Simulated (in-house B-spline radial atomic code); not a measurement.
# No³⁴⁺: ionisation energy by several methods

Wanted: one ionisation energy, No³⁴⁺ to configuration [Kr] 4d10 4f14 5s2 5p5, up the ladder of functionals.

Program: in-house B-spline radial atomic code version 1. Level of theory: scalar-relativistic (X2C), several functionals, spin-polarised, exact exchange averaged over the configuration; spherical all-electron atom at the radial basis limit. These are calculated values, not measurements, unless marked.

## (1) What is computed

```
element       : nobelium (Z = 102)
charge        : +34
electrons     : 68
configuration : [Xe] 4f14
nucleus       : Fermi, rms radius 5.899 fm
```

The outer shells:

[Xe] 4f14
```
[Xe] core
4f [↑↓][↑↓][↑↓][↑↓][↑↓][↑↓][↑↓]
```

Where spins are not typed, each open shell is filled with up spins first.

## (2) r2SCAN0, a global hybrid

Settings, as recorded:

```ini
Z = 102
electrons = 68.0
configuration = [Xe] 4f14
hamiltonian = x2c
method = r2scan0
spin_polarised = True
nucleus = fermi
rms_radius = 5.8989240695087215
mass_number = 259
atomic_mass = 259.100998364
speed_of_light = 137.035999084
exact_exchange = averaged over the configuration
```

Started as:

```bash
$ python run_scf.py task.json out
```

The settings of every run stand in task.json; they run in order.

Results of the run (chosen fields of its result record, rounded):

```text
{
  "status": "converged",
  "scf [iteration, energy, orbital gradient]": [
    [1, -36076.5869111, 0.259],
    [2, -36076.6090198, 0.00263],
    [3, -36076.6090234, 0.00128],
    [4, -36076.6090242, 0.000629],
    [5, -36076.6090245, 2.38e-05],
    [6, -36076.6090245, 3.25e-06],
    [7, -36076.6090245, 6.95e-07]
  ],
  "energy [hartree]": {"total": -36076.6090245, "kinetic": 47342.9189404, "nuclear": -93338.0268212, "coulomb": 10466.1675268, "exact_exchange": -135.123242535, "xc": -412.545427939},
  "orbitals [hartree, bohr; up spins, the down spins are equal]": [
    ["name", "occ", "eps", "<r>", "<r^2>", "<1/r>", "r_max"],
    ["1s up", 1.0, -5534.3543, 0.010608, 0.0001666, 179.56, 0.0055046],
    ["2s up", 1.0, -1112.4236, 0.047526, 0.0027564, 43.832, 0.040571],
    ["2p up", 3.0, -903.94282, 0.045875, 0.0026047, 28.615, 0.035056],
    ["3s up", 1.0, -319.92092, 0.12504, 0.018077, 15.136, 0.11661],
    ["3p up", 3.0, -262.82624, 0.13103, 0.020064, 11.185, 0.12109],
    ["3d up", 5.0, -216.77111, 0.12127, 0.017186, 9.872, 0.10014],
    ["4s up", 1.0, -114.13833, 0.26819, 0.081344, 6.3461, 0.25805],
    ["4p up", 3.0, -95.187739, 0.29064, 0.096033, 5.0172, 0.27851],
    ["4d up", 5.0, -77.577228, 0.30064, 0.10381, 4.428, 0.28189],
    ["5s up", 1.0, -52.789538, 0.51586, 0.29671, 3.0208, 0.5095],
    ["5p up", 3.0, -45.791162, 0.56279, 0.35394, 2.5205, 0.55765],
    ["4f up", 7.0, -60.875212, 0.28688, 0.094757, 4.0795, 0.23901]
  ],
  "sum_r [bohr^k]": {"-1": 979.9201, "1": 16.35186, "2": 6.170484},
  "radius_at_0.001 [bohr]": 1.3,
  "radius_enclosing_fraction [bohr]": {"0.5": 0.2086, "0.9": 0.4948, "0.99": 0.7923},
  "slater [hartree]": {
    "F0(5s up,5s up)": 1.7359,
    "F0(5s up,5s down)": 1.7359,
    "F0(5s up,5p up)": 1.6563,
    "G1(5s up,5p up)": 1.09,
    "F0(5s up,5p down)": 1.6563,
    "F0(5s down,5s down)": 1.7359,
    "F0(5s down,5p up)": 1.6563,
    "F0(5s down,5p down)": 1.6563,
    "G1(5s down,5p down)": 1.09,
    "F0(5p up,5p up)": 1.5909,
    "F2(5p up,5p up)": 0.85325,
    "F0(5p up,5p down)": 1.5909,
    "F2(5p up,5p down)": 0.85325,
    "F0(5p down,5p down)": 1.5909,
    "F2(5p down,5p down)": 0.85325
  },
  "ionisation_energy [hartree]": 46.3122513
}
```

Wall time 1.4 s (1 thread, shared host).

The run also solves the next ion with the same method; the record keeps the difference, ionisation_energy. radius_at_0.001 is where the density falls to 0.001 electrons per bohr³. Meta-GGA runs start from a PBE run whose iterations are not counted.

Radial density 4πr²n(r) and outer radial functions P(r) = rR(r):

```csv
r (bohr),4πr²n,5s down,5p down
0.00114,74.90,0.3492,0.0188
0.00169,102.5,0.4018,0.0318
0.00251,132.9,0.4437,0.0541
0.00371,158.6,0.4571,0.0913
0.00549,169.6,0.4160,0.1520
0.00813,158.1,0.2868,0.2451
0.0120,135.9,0.0487,0.3700
0.0178,139.7,-0.2750,0.5010
0.0264,186.1,-0.5324,0.5451
0.0390,204.4,-0.4474,0.3458
0.0578,162.8,0.1420,-0.1835
0.0855,186.7,0.7402,-0.6968
0.127,179.7,0.2862,-0.3845
0.187,127.5,-0.9054,0.7193
0.277,141.3,-0.5406,0.7749
0.410,61.18,1.3235,-0.9122
0.607,23.83,1.5025,-1.5962
0.899,2.444,0.4016,-0.5888
1.33,0.01430,0.0216,-0.0472
1.97,1.357e-06,0.0001,-0.0005
```

Clear maxima of the radial density (full grid of the record): 0.0055, 0.032, 0.10, 0.23 bohr.

X-ray form factor of the spherical density:

```csv
sinθ/λ (1/Å),f (electrons)
0,68.000
0.1,67.548
0.2,66.225
0.3,64.127
0.4,61.395
0.6,54.725
0.8,47.567
1,40.901
1.4,30.439
1.8,23.374
2.5,16.317
4,10.526
6,6.074
```

## (3) HSE06, a range-separated hybrid

Settings: those of step 2 with these lines changed.

```diff
@@ -4,3 +4,3 @@
 hamiltonian = x2c
-method = r2scan0
+method = hse06
 spin_polarised = True
```

From the record:

```text
{
  "status": "converged",
  "iterations": 9,
  "energy [hartree]": {"total": -36077.4659917, "kinetic": 47353.1697081, "nuclear": -93348.3867544, "coulomb": 10466.2657788, "exact_exchange": -134.062288979, "xc": -414.452435242},
  "orbitals [hartree, bohr; up spins, the down spins are equal]": [
    ["name", "occ", "eps", "<r>"],
    ["1s up", 1.0, -5530.8052, 0.010606],
    ["2s up", 1.0, -1110.6666, 0.047529],
    ["2p up", 3.0, -902.55753, 0.045872],
    ["3s up", 1.0, -318.97609, 0.12508],
    ["3p up", 3.0, -262.09987, 0.13106],
    ["3d up", 5.0, -216.28423, 0.12125],
    ["4s up", 1.0, -113.63014, 0.26819],
    ["4p up", 3.0, -94.778872, 0.29077],
    ["4d up", 5.0, -77.322992, 0.30068],
    ["5s up", 1.0, -52.665786, 0.51534],
    ["5p up", 3.0, -45.705575, 0.56301],
    ["4f up", 7.0, -60.76032, 0.2868]
  ],
  "sum_r [bohr^k]": {"-1": 980.0735, "1": 16.35226, "2": 6.171546},
  "ionisation_energy [hartree]": 46.2558741
}
```

It took 2.3 s on 1 thread, shared host.

## (4) CAM-B3LYP, a range-separated hybrid

Settings: those of step 3 with these lines changed.

```diff
@@ -4,3 +4,3 @@
 hamiltonian = x2c
-method = hse06
+method = camb3lyp
 spin_polarised = True
```

From the record:

```text
{
  "status": "converged",
  "iterations": 9,
  "energy [hartree]": {"total": -36079.8213818, "kinetic": 47358.1104579, "nuclear": -93353.6342416, "coulomb": 10466.5834431, "exact_exchange": -108.496631894, "xc": -442.384409341},
  "orbitals [hartree, bohr; up spins, the down spins are equal]": [
    ["name", "occ", "eps", "<r>"],
    ["1s up", 1.0, -5528.8088, 0.010607],
    ["2s up", 1.0, -1109.9518, 0.047531],
    ["2p up", 3.0, -902.06276, 0.045869],
    ["3s up", 1.0, -318.62975, 0.1251],
    ["3p up", 3.0, -261.85111, 0.13107],
    ["3d up", 5.0, -216.11857, 0.12123],
    ["4s up", 1.0, -113.47117, 0.2682],
    ["4p up", 3.0, -94.662045, 0.29085],
    ["4d up", 5.0, -77.26529, 0.30074],
    ["5s up", 1.0, -52.706016, 0.51517],
    ["5p up", 3.0, -45.768917, 0.56291],
    ["4f up", 7.0, -60.753757, 0.28682]
  ],
  "sum_r [bohr^k]": {"-1": 980.1325, "1": 16.3526, "2": 6.172229},
  "ionisation_energy [hartree]": 46.2662039
}
```

Run time: 2.3 s. Hardware: 1 thread, shared host.

## (5) All methods side by side

| method | rung | total energy (hartree) | ΔSCF (eV) | −ε highest (eV) | ΔSCF less tabulated (eV) |
| --- | --- | --- | --- | --- | --- |
| r2SCAN0 | global hybrid | -36076.6090 | 1260.22 | 1246.04 (5p up) | +40.22 |
| HSE06 | range-separated hybrid | -36077.4660 | 1258.69 | 1243.71 (5p up) | +38.69 |
| CAM-B3LYP | range-separated hybrid | -36079.8214 | 1258.97 | 1245.44 (5p up) | +38.97 |

Tables give 1220 ± 60 eV (tabulated theoretical; NIST Atomic Spectra Database) for the ionisation energy. HSE06 misses by +38.69 eV, the least, and r2SCAN0 by +40.22 eV (3.3 %), the most. The table's own uncertainty is as large as these misses, so the order means little. All methods miss on the same side by much the same amount, which points to something that they share, not to the functionals. Spin-orbit coupling is left out. Open shells are averaged spherically here, while tables refer to the lowest levels.

What each method cost (CPU seconds, one thread, shared host; runs marked * also made radial tables):

| method | CPU time | miss (eV) |
| --- | --- | --- |
| r2SCAN0* | 1.4 s | +40.22 |
| HSE06* | 2.3 s | +38.69 |
| CAM-B3LYP | 2.3 s | +38.97 |
